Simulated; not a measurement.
**AsH6NSi: trial inputs and their diagnosis**

Aim: try 3 inputs for AsH6NSi as typed, read how each ends, and find what has to change.

Computed with an electronic-structure code, Gaussian basis. Level: the settings change from run to run.

### 1 The geometry

The structure was relaxed beforehand with PBE0-D4 in a triple-zeta def2 set.

SMILES `N[AsH][SiH3]`, 9 atoms, charge 0, spin multiplicity 1.

Atoms are counted from 1 here; the program's logs count them from 0.

Bond lengths: N1–As2 1.864 Å, N1–H4 1.011 Å, N1–H5 1.011 Å, As2–Si3 2.365 Å, As2–H6 1.537 Å, Si3–H7 1.488 Å, Si3–H8 1.485 Å, Si3–H9 1.489 Å. Angles: As2–N1–H4 110.5°, As2–N1–H5 114.1°, H4–N1–H5 108.7°, N1–As2–Si3 94.9°, N1–As2–H6 101.5°, Si3–As2–H6 91.9°, As2–Si3–H7 108.9°, As2–Si3–H8 109.3°, As2–Si3–H9 111.1°, H7–Si3–H8 109.3°, H7–Si3–H9 109.2°, H8–Si3–H9 109.0°.

### 2 Try 1

in.yaml

```yaml
crystal:
  periodic: [false, false, false]
  atoms:
    - {symbol: N, position_ang: [-1.101086, 0.718983, -1.145642]}
    - {symbol: As, position_ang: [0.735085, 0.438144, -0.988942]}
    - {symbol: Si, position_ang: [0.557260, -1.064698, 0.828624]}
    - {symbol: H, position_ang: [-1.303717, 1.291362, -1.954263]}
    - {symbol: h, position_ang: [-1.525333, 1.144264, -0.332310]}
    - {symbol: H, position_ang: [1.144072, 1.592639, -0.059758]}
    - {symbol: H, position_ang: [1.889510, -1.194007, 1.477891]}
    - {symbol: H, position_ang: [0.123929, -2.393314, 0.326652]}
    - {symbol: H, position_ang: [-0.431220, -0.579671, 1.830648]}
basis:
  gaussian: {orbitals: ANO-RCC-VTZP}
hamiltonian: {xc: {name: B2GP-PLYP}}
output: {forces: true}
```

Started as:

```bash
$ dft run in.yaml --threads 2 --pin off --events-out ev --progress --plain --max-ram 4352MiB
```

What it wrote:

```text
Error: YAML parse error: error: line 8 column 16: `h` is not an element symbol (H … Og, case-exact)
  --> <input>:8:16
   |
 6 |     - {symbol: Si, position_ang: [0.557260, -1.064698, 0.828624]}
 7 |     - {symbol: H, position_ang: [-1.303717, 1.291362, -1.954263]}
 8 |     - {symbol: h, position_ang: [-1.525333, 1.144264, -0.332310]}
   |                ^ `h` is not an element symbol (H … Og, case-exact)
 9 |     - {symbol: H, position_ang: [1.144072, 1.592639, -0.059758]}
10 |     - {symbol: H, position_ang: [1.889510, -1.194007, 1.477891]}
   |
```

It took 0.05 s on 2 threads of Arm Neoverse V1, shared host.

**Diagnosis.** Refused before any calculation. An element symbol is wrong. Cure: correct the symbol.

### 3 Try 2

in.yaml

```yaml
crystal:
  periodic: [true, true, true]
  atoms:
    - {symbol: N, position_ang: [-1.101086, 0.718983, -1.145642]}
    - {symbol: As, position_ang: [0.735085, 0.438144, -0.988942]}
    - {symbol: Si, position_ang: [0.557260, -1.064698, 0.828624]}
    - {symbol: H, position_ang: [-1.303717, 1.291362, -1.954263]}
    - {symbol: H, position_ang: [-1.525333, 1.144264, -0.332310]}
    - {symbol: H, position_ang: [1.144072, 1.592639, -0.059758]}
    - {symbol: H, position_ang: [1.889510, -1.194007, 1.477891]}
    - {symbol: H, position_ang: [0.123929, -2.393314, 0.326652]}
    - {symbol: H, position_ang: [-0.431220, -0.579671, 1.830648]}
basis:
  gaussian: {orbitals: cc-pVDZ}
hamiltonian: {xc: {name: wB97M-V}}
accuracy: high
output: {forces: true}
```

The command is unchanged.

What it wrote:

```text
Error: YAML parse error: error: line 2 column 3: crystal: missing field `lattice` (a structure is typed as `lattice` and `atoms`, a molecule's as `atoms` in Å alone, or read from a run's directory, `checkpoint`)
 --> <input>:2:3
  |
1 | crystal:
2 |   periodic: [true, true, true]
  |   ^ crystal: missing field `lattice` (a structure is typed as `lattice` and `atoms`, a molecule's as `atoms` in Å alone, or read from a run's directory, `checkpoint`)
3 |   atoms:
4 |     - {symbol: N, position_ang: [-1.101086, 0.718983, -1.145642]}
  |
```

It took 0.05 s on 2 threads of Arm Neoverse V1, shared host.

**Diagnosis.** The program refused the input. The molecule is marked periodic without a cell. Cure: set periodic to false, or give a lattice.

### 4 Try 3

in.yaml

```yaml
crystal:
  periodic: [false, false, false]
  atoms:
    - {symbol: N, position_ang: [-1.101086, 0.718983, -1.145642]}
    - {symbol: As, position_ang: [0.735085, 0.438144, -0.988942]}
    - {symbol: Si, position_ang: [0.557260, -1.064698, 0.828624]}
    - {symbol: H, position_ang: [-1.303717, 1.291362, -1.954263]}
    - {symbol: H, position_ang: [-1.525333, 1.144264, -0.332310]}
    - {symbol: H, position_ang: [1.144072, 1.592639, -0.059758]}
    - {symbol: H, position_ang: [1.889510, -1.194007, 1.477891]}
    - {symbol: H, position_ang: [0.123929, -2.393314, 0.326652]}
    - {symbol: H, position_ang: [-0.431220, -0.579671, 1.830648]}
basis:
  gaussian: {orbitals: 6-31G, final_grid: {core_spheres: 1, valence_spheres: 1, degree: 5}}
total_charge: 1
magnetization: {spin_polarized: true, initial_magnetization: 1}
hamiltonian: {xc: {name: r2SCAN}}
accuracy: high
output: {forces: true}
```

Same command.

What it wrote:

```text
Functional definition: r2SCAN
  name "r2SCAN"
  cite "Furness, Kaplan, Ning, Perdew & Sun, J. Phys. Chem. Lett. 11, 8208 (2020) doi:10.1021/acs.jpclett.0c02405"
  cite "Furness, Kaplan, Ning, Perdew & Sun, J. Phys. Chem. Lett. 11, 9248 (2020) doi:10.1021/acs.jpclett.0c03077"
  parent r2scan
  parameter k0 = 0.174
  parameter k1 = 0.065
  parameter a1 = 4.9479
  exchange = r2scan_x(k0 = k0, k1 = k1, a1 = a1)
  correlation = r2scan_c
1412 factors; integrals over basis functions are off by at most 5.6e-9 eV
mean field evaluation 1: about -70270.7471 eV, gradient 5.3e1 eV
mean field evaluation 2: about -70207.7581 eV, gradient 9.5e1 eV
mean field evaluation 4: about -70281.1583 eV, gradient 1.9e1 eV
mean field evaluation 8: about -70283.4265 eV, gradient 2.0e0 eV
mean field evaluation 16: about -70302.3191 eV, gradient 1.3e1 eV
mean field evaluation 32: about -70303.5155 eV, gradient 3.8e-5 eV
mean field -70303.51547268 eV, -2583.6065401865 hartree, gradient 6.1e-8 eV, S^2 0.768446; 4 other end points of the search recorded, 0 dependent functions left out
the calculation of the forces begins
reference -70303.51547932 eV, -2583.6065404306 hartree; 30, 29 occupied and 33, 34 virtual orbitals, 1412 factors
Total energy: -70303.51547932 eV, -2583.6065404306 hartree
Atom 0 at    -1.101086     0.718983    -1.145642 Å, force    -9.271741     9.238205     2.252027 eV/Å
Atom 1 at     0.735085     0.438144    -0.988942 Å, force    10.000620    -0.981098    -3.949450 eV/Å
Atom 2 at     0.557260    -1.064698     0.828624 Å, force    -1.976905    -2.756851     3.292055 eV/Å
Atom 3 at    -1.303717     1.291362    -1.954263 Å, force    -0.283617    -3.762947     3.012605 eV/Å
Atom 4 at    -1.525333     1.144264    -0.332310 Å, force     1.683277    -3.073528    -4.685515 eV/Å
Atom 5 at     1.144072     1.592639    -0.059758 Å, force    -0.976718     0.783154     0.834237 eV/Å
Atom 6 at     1.889510    -1.194007     1.477891 Å, force    -0.311749     0.559317    -0.167423 eV/Å
Atom 7 at     0.123929    -2.393314     0.326652 Å, force     0.003227     0.742194     0.359969 eV/Å
Atom 8 at    -0.431220    -0.579671     1.830648 Å, force     1.133605    -0.748447    -0.948504 eV/Å
Dipole moment:    -0.697759     0.592761    -0.102461 e Å
```

Run time: 4.2 s. Hardware: 2 threads of Arm Neoverse V1, shared host.

What is wrong: The run converged, but a converged run isn't a right one. The integration grid is far too coarse. It also asks for charge 1 and multiplicity 2, another species or state than the molecule above. Its energy carries the error of the grid. Fix: drop final_grid and take the default grid, and set charge and spin to those of the species named.

### 5 Summary

```
try                   level      ended                                           cause    time
  1  B2GP-PLYP/ANO-RCC-VTZP    refused                      an element symbol is wrong  0.05 s
  2         wB97M-V/cc-pVDZ    refused  the molecule is marked periodic without a cell  0.05 s
  3            r2SCAN/6-31G  converged          the integration grid is far too coarse   4.2 s
```

**Reading.** 2 refused, 1 converged. A refusal costs next to no computing time. The dangerous case is the input that converges on a wrong geometry, charge, spin, basis or grid: often only a look at the input shows it.
